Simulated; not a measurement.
**TlNi2S2: magnetic order and moments**

The task, for TlNi2S2: sweep the held total moment.

Method: DFT PBE, scalar-relativistic, plane waves, PAW.

2 further runs of the same task are left out: 2 that didn't finish.

**1. The starting structure**

Symmetry: I4/mmm, No. 139, tetragonal system. The conventional cell has a = 3.792 Å, b = 3.792 Å, c = 12.770 Å, α = 90.00°, β = 90.00°, γ = 90.00°. Around Tl (site symmetry 4/mmm) lie 8 S at 3.22 Å. Ni (site symmetry -4m2) has 4 S at 2.36 Å and 4 Ni at 2.68 Å as nearest neighbours. Around S (site symmetry 4mm) lie 4 Ni at 2.36 Å and 4 Tl at 3.22 Å.

Structure file:

```cif
data_structure
_symmetry_space_group_name_H-M 'P 1'
_symmetry_Int_Tables_number 1
_cell_length_a 6.9252
_cell_length_b 6.9252
_cell_length_c 6.9252
_cell_angle_alpha 148.221
_cell_angle_beta 148.221
_cell_angle_gamma 45.559
_cell_volume 91.81
loop_
_atom_site_label
_atom_site_type_symbol
_atom_site_fract_x
_atom_site_fract_y
_atom_site_fract_z
_atom_site_occupancy
Tl1 Tl 0.00000 0.00000 0.00000 1
Ni1 Ni 0.75000 0.25000 0.50000 1
Ni2 Ni 0.25000 0.75000 0.50000 1
S1 S 0.36000 0.36000 0.00000 1
S2 S 0.64000 0.64000 0.00000 1
```

The structure comes from the Crystallography Open Database; it is used as listed.

**2. The base run, which the others are set against**

input.yaml

```yaml
crystal:
  lattice:
    - [-1.896, 1.896, 6.385]
    - [1.896, -1.896, 6.385]
    - [1.896, 1.896, -6.385]
  atoms:
    - { symbol: Tl, position: [0.0, 0.0, 0.0] }
    - { symbol: Ni, position: [0.75, 0.25, 0.5] }
    - { symbol: Ni, position: [0.25, 0.75, 0.5] }
    - { symbol: S, position: [0.36, 0.36, 0.0] }
    - { symbol: S, position: [0.64, 0.64, 0.0] }
basis:
  ecutwfc: 420
kpoints:
  mp_grid: { grid: [14, 14, 14] }
hamiltonian:
  xc: pbe
scf:
  occupations: { method: gaussian, width: 0.1 }
output:
  forces: true
  stress: true
  eigenvalues: true
  populations: true
  write_density: true
  write_potential: true
  elf: true
  volumetric_format: npy
```

It was run beforehand and gave: -4985.7949 eV/atom at zero smearing, pressure -4.60 GPa, largest force 1.788 eV/Å, no gap on the mesh, in 7 SCF cycles and 78 s.

**3. Held total moment set to 0 μB**

input.yaml, as its differences from that of step 2:

```diff
@@ -19,2 +19,3 @@
   occupations: { method: gaussian, width: 0.1 }
+  lower_state_search: "off"
 output:
@@ -23,6 +24,5 @@
   eigenvalues: true
-  populations: true
-  write_density: true
-  write_potential: true
-  elf: true
-  volumetric_format: npy
+magnetization:
+  spin_polarized: true
+  initial_magnetization: 0.0
+  spin_locking: { lock_magnetization: hard }
```

The run is started by

```console
> dft run input.yaml --threads 1 --pin off --max-ram 2560MiB --backend cpu --events-out ev --progress --plain --runs-dir out
```

Output (excerpt; [...] marks lines left out):

```text
Warning: output.stress: scf.convergence.dr2_threshold = 1e-7 eV (the SCF's general default) is looser than the 5e-10 eV advised for a printed stress (1e-10 eV for each atom of the cell: 5). What an SCF threshold leaves in a stress goes as its square root, and in the free energy as the [...]
Warning: RAYON_NUM_THREADS=1 ignored (pool sized by the plan → 1); use --threads N
[...]
Pseudopotentials: kind: paw
Pseudopotential: Tl, paw, valence charge 13, recommended cutoff 420 eV (normal), Tl.paw
Pseudopotential: Ni, paw, valence charge 18, recommended cutoff 420 eV (normal), Ni.paw
Pseudopotential: S, paw, valence charge 6, recommended cutoff 420 eV (normal), S.paw
Functional definition: PBE
[...]
Crystal: 5 atoms, lattice volume = 91.812 Å³
Basis set: ecut = 420 eV, 1817 PW (Γ), FFT grids on a1+a3, a2+a3, a3, exchange–correlation on 54×54×96 points (8 copies of the dense FFT grid, shifted against one another)
Bands: 37, of which v1, the nominal top of the filled ones, is band 31 counted from 1 (30 counted from 0)
Symmetry: 16 space group operations
Space group: I4/mmm (ITA 139), of the structure as read, at distance tolerance 4.5e-5 Å
k-points: 244 of 2744
[...]
SCF iter   1: F=—  HF=-24932.437813 eV  |F-HF|=—  |Δ(HF+E_count)|=         —  Δρ=8.84e-2 (↑8.84e-2 ↓8.84e-2)  dr2=2.92e1  dr2_m=0.00e0  M=0.000 μB ∫|m|=0.000 μB  β_m=0.30  ethr=3.10e-3  ⟨swp⟩=5.4  Hψ=33091  notcnv=0  defer=12
[...]
spin=Collinear: Kerker preconditioning applied to the charge; magnetization (m = ρ↑ − ρ↓) channel mixes plain (no charge-response kernel on spin).
[...]
SCF iter  12: F=-24928.990574 eV  HF=-24928.990574 eV  |F-HF|=4.41e-9  |Δ(HF+E_count)|=  4.98e-10  Δρ=1.16e-6 (↑1.16e-6 ↓1.16e-6)  dr2=7.97e-9  dr2_m=0.00e0  M=0.000 μB ∫|m|=0.000 μB  ethr=1.64e-10  ⟨swp⟩=3.2  Hψ=25543  notcnv=0
[...]
SCF converged after 12 iterations
Stability checked in part: among states of this total moment the steps that led to this state did not find it unstable. No probe was made; neither looks for a lower state of another moment (fixed_total_moment; see scf.lower_state_search)
Magnetization: 0.0000 μB (30.5000 up, 30.5000 down)
Absolute magnetization: 0.0000 μB (∫|ρ↑−ρ↓|)
Spin contamination: 0.0000 ħ² per cell (⟨S²⟩ above its minimum at these occupations)
Per-site moments (μB) at R_I (Å): [(0.0, 1.3293679451364284), (0.0, 0.9733599925010078), (0.0, 0.9733599925010078), (0.0, 0.973359992501008), (0.0, 0.9733599925010078)]
Free energy (F): -24928.990574 eV
[...]
E sigma→0 (E₀):  -24928.974324 eV
Entropy (-TS):   -0.032500 eV (-6.500 meV/atom)
Fermi energy:    10.327103 (↑ 10.327103, ↓ 10.327103) eV
[...]
--- Forces (eV/Å), atoms counted from 1 ---
  atom   1  Tl    -0.00000000     0.00000000     0.00000000
  atom   2  Ni    -0.00000000     0.00000000     0.00000000
  atom   3  Ni     0.00000000     0.00000000     0.00000000
  atom   4  S     -0.00000000    -0.00000000    -1.78807776
  atom   5  S      0.00000000     0.00000000     1.78807776
[...]
--- Stress (GPa, compression-positive) ---
       -4.234619       0.000000       0.000000
        0.000000      -4.234619      -0.000000
        0.000000      -0.000000      -5.319169
  P = ⅓ Tr σ = -4.5961 GPa (-45.961 kbar)
--- Band table (eV; the first three rows and the last of 488) ---
[...]
```

Wall time 70 s (1 thread of Arm Neoverse V1, shared host); peak memory 1.1 GiB.

This run gives -4985.7949 eV/atom at zero smearing, pressure -4.60 GPa, largest force 1.788 eV/Å and no gap on the mesh. The log warns that no starting moments were given.

**4. Held total moment: 0.75 μB**

input.yaml, as its differences from that of step 3:

```diff
@@ -26,3 +26,3 @@
   spin_polarized: true
-  initial_magnetization: 0.0
+  initial_magnetization: 0.75
   spin_locking: { lock_magnetization: hard }
```

The run is started by

```console
> dft run input.yaml --threads 1 --pin off --max-ram 2560MiB --backend cpu --events-out ev --progress --plain --runs-dir out
```

Output (excerpt; [...] marks lines left out):

```text
[...]
SCF converged after 12 iterations
Stability checked in part: among states of this total moment the steps that led to this state did not find it unstable. No probe was made; neither looks for a lower state of another moment (fixed_total_moment; see scf.lower_state_search)
Magnetization: 0.7500 μB (30.8750 up, 30.1250 down)
Absolute magnetization: 0.7754 μB (∫|ρ↑−ρ↓|, with the PAW one-centre terms)
Spin contamination: 0.0046 ħ² per cell (⟨S²⟩ above its minimum at these occupations)
Per-site moments (μB) at R_I (Å): [(0.004850601403225346, 1.3293679451364284), (0.30120196247032816, 0.9733599925010078), (0.3012019624703283, 0.9733599925010078), (0.050772399346003874, 0.973359992501008), (0.050772399346003826, 0.9733599925010078)]
Free energy (F): -24928.994040 eV
[...]
E sigma→0 (E₀):  -24928.976011 eV
Entropy (-TS):   -0.036057 eV (-7.211 meV/atom)
Fermi energy:    10.324406 (↑ 10.314347, ↓ 10.334465) eV
[...]
--- Forces (eV/Å), atoms counted from 1 ---
  atom   1  Tl    -0.00000000    -0.00000000     0.00000000
  atom   2  Ni     0.00000000    -0.00000000     0.00000000
  atom   3  Ni    -0.00000000     0.00000000     0.00000000
  atom   4  S      0.00000000    -0.00000000    -1.71960302
  atom   5  S     -0.00000000    -0.00000000     1.71960302
[...]
--- Stress (GPa, compression-positive) ---
       -4.198479      -0.000000       0.000000
       -0.000000      -4.198479       0.000000
        0.000000      -0.000000      -4.842191
  P = ⅓ Tr σ = -4.4130 GPa (-44.130 kbar)
--- Band table (eV; the first three rows and the last of 488) ---
[...]
```

It took 2.4 min on 1 thread of Arm Neoverse V1, shared host; peak memory 1.2 GiB.

Result: -4985.7952 eV/atom at zero smearing, pressure -4.41 GPa, largest force 1.720 eV/Å and no gap on the mesh. Site moments in spheres: Ni +0.30 (×2), S +0.05 (×2) μB; cell moment 0.75 μB.

**5. Held total moment: 1.5 μB**

input.yaml, as its differences from that of step 4:

```diff
@@ -26,3 +26,3 @@
   spin_polarized: true
-  initial_magnetization: 0.75
+  initial_magnetization: 1.5
   spin_locking: { lock_magnetization: hard }
```

The run is started by

```console
> dft run input.yaml --threads 1 --pin off --max-ram 2560MiB --backend cpu --events-out ev --progress --plain --runs-dir out
```

Output (excerpt; [...] marks lines left out):

```text
Warning: output.stress: scf.convergence.dr2_threshold = 1e-7 eV (the SCF's general default) is looser than the 5e-10 eV advised for a printed stress (1e-10 eV for each atom of the cell: 5). What an SCF threshold leaves in a stress goes as its square root, and in the free energy as the [...]
Warning: RAYON_NUM_THREADS=1 ignored (pool sized by the plan → 1); use --threads N
[...]
[... 5 set-up lines as earlier in the session ...]
[...]
Crystal: 5 atoms, lattice volume = 91.812 Å³
Basis set: ecut = 420 eV, 1817 PW (Γ), FFT grids on a1+a3, a2+a3, a3, exchange–correlation on 54×54×96 points (8 copies of the dense FFT grid, shifted against one another)
Bands: 38, of which v1, the nominal top of the filled ones, is band 31 counted from 1 (30 counted from 0)
[...]
Magnetization: 1.5000 μB (31.2500 up, 29.7500 down)
Absolute magnetization: 1.5477 μB (∫|ρ↑−ρ↓|, with the PAW one-centre terms)
Spin contamination: 0.0095 ħ² per cell (⟨S²⟩ above its minimum at these occupations)
Per-site moments (μB) at R_I (Å): [(0.01019442491153707, 1.3293679451364284), (0.594335373750272, 0.9733599925010078), (0.5943353737502722, 0.9733599925010078), (0.10807259064775578, 0.973359992501008), (0.10807259064775572, 0.9733599925010078)]
Free energy (F): -24929.002601 eV
[...]
E sigma→0 (E₀):  -24928.984255 eV
Entropy (-TS):   -0.036692 eV (-7.338 meV/atom)
Fermi energy:    10.324955 (↑ 10.316919, ↓ 10.332992) eV
[...]
--- Forces (eV/Å), atoms counted from 1 ---
  atom   1  Tl     0.00000000     0.00000000     0.00000000
  atom   2  Ni     0.00000000     0.00000000     0.00000000
  atom   3  Ni     0.00000000     0.00000000     0.00000000
  atom   4  S     -0.00000000    -0.00000000    -1.56456952
  atom   5  S      0.00000000     0.00000000     1.56456952
[...]
--- Stress (GPa, compression-positive) ---
       -4.049657       0.000000       0.000000
        0.000000      -4.049657       0.000000
        0.000000      -0.000000      -3.585399
  P = ⅓ Tr σ = -3.8949 GPa (-38.949 kbar)
--- Band table (eV; the first three rows and the last of 488) ---
[...]
```

Run time: 2.3 min. Hardware: 1 thread of Arm Neoverse V1, shared host; peak memory 1.2 GiB.

Read-out: -4985.7969 eV/atom at zero smearing, pressure -3.89 GPa, largest force 1.565 eV/Å and no gap on the mesh. Site moments in spheres: Ni +0.59 (×2), S +0.11 (×2) μB; cell moment 1.50 μB.

**6. Held total moment: 2.25 μB**

input.yaml, as its differences from that of step 5:

```diff
@@ -26,3 +26,3 @@
   spin_polarized: true
-  initial_magnetization: 1.5
+  initial_magnetization: 2.25
   spin_locking: { lock_magnetization: hard }
```

The run is started by

```console
> dft run input.yaml --threads 1 --pin off --max-ram 2560MiB --backend cpu --events-out ev --progress --plain --runs-dir out
```

Output (excerpt; [...] marks lines left out):

```text
Warning: output.stress: scf.convergence.dr2_threshold = 1e-7 eV (the SCF's general default) is looser than the 5e-10 eV advised for a printed stress (1e-10 eV for each atom of the cell: 5). What an SCF threshold leaves in a stress goes as its square root, and in the free energy as the [...]
Warning: RAYON_NUM_THREADS=1 ignored (pool sized by the plan → 1); use --threads N
[...]
[... 5 set-up lines as earlier in the session ...]
[...]
Crystal: 5 atoms, lattice volume = 91.812 Å³
Basis set: ecut = 420 eV, 1817 PW (Γ), FFT grids on a1+a3, a2+a3, a3, exchange–correlation on 54×54×96 points (8 copies of the dense FFT grid, shifted against one another)
Bands: 38, of which v1, the nominal top of the filled ones, is band 31 counted from 1 (30 counted from 0)
[...]
Magnetization: 2.2500 μB (31.6250 up, 29.3750 down)
Absolute magnetization: 2.3159 μB (∫|ρ↑−ρ↓|, with the PAW one-centre terms)
Spin contamination: 0.0144 ħ² per cell (⟨S²⟩ above its minimum at these occupations)
Per-site moments (μB) at R_I (Å): [(0.02189684198398642, 1.3293679451364284), (0.8603527085767099, 0.9733599925010078), (0.86035270857671, 0.9733599925010078), (0.17991811103561453, 0.973359992501008), (0.17991811103561411, 0.9733599925010078)]
Free energy (F): -24928.998320 eV
[...]
E sigma→0 (E₀):  -24928.982322 eV
Entropy (-TS):   -0.031996 eV (-6.399 meV/atom)
Fermi energy:    10.329290 (↑ 10.356172, ↓ 10.302408) eV
[...]
--- Forces (eV/Å), atoms counted from 1 ---
  atom   1  Tl     0.00000000     0.00000000    -0.00000000
  atom   2  Ni     0.00000000     0.00000000     0.00000000
  atom   3  Ni     0.00000000     0.00000000     0.00000000
  atom   4  S      0.00000000     0.00000000    -1.38431487
  atom   5  S      0.00000000    -0.00000000     1.38431487
[...]
--- Stress (GPa, compression-positive) ---
       -3.498366      -0.000000       0.000000
       -0.000000      -3.498366       0.000000
        0.000000       0.000000      -2.100708
  P = ⅓ Tr σ = -3.0325 GPa (-30.325 kbar)
--- Band table (eV; the first three rows and the last of 488) ---
[...]
```

Wall time 2.2 min (1 thread of Arm Neoverse V1, shared host); peak memory 1.2 GiB.

This run gives -4985.7965 eV/atom at zero smearing, pressure -3.03 GPa, largest force 1.384 eV/Å and no gap on the mesh. Site moments in spheres: Ni +0.86 (×2), S +0.18 (×2) μB; cell moment 2.25 μB.

(Continued in part 2 of 2.)
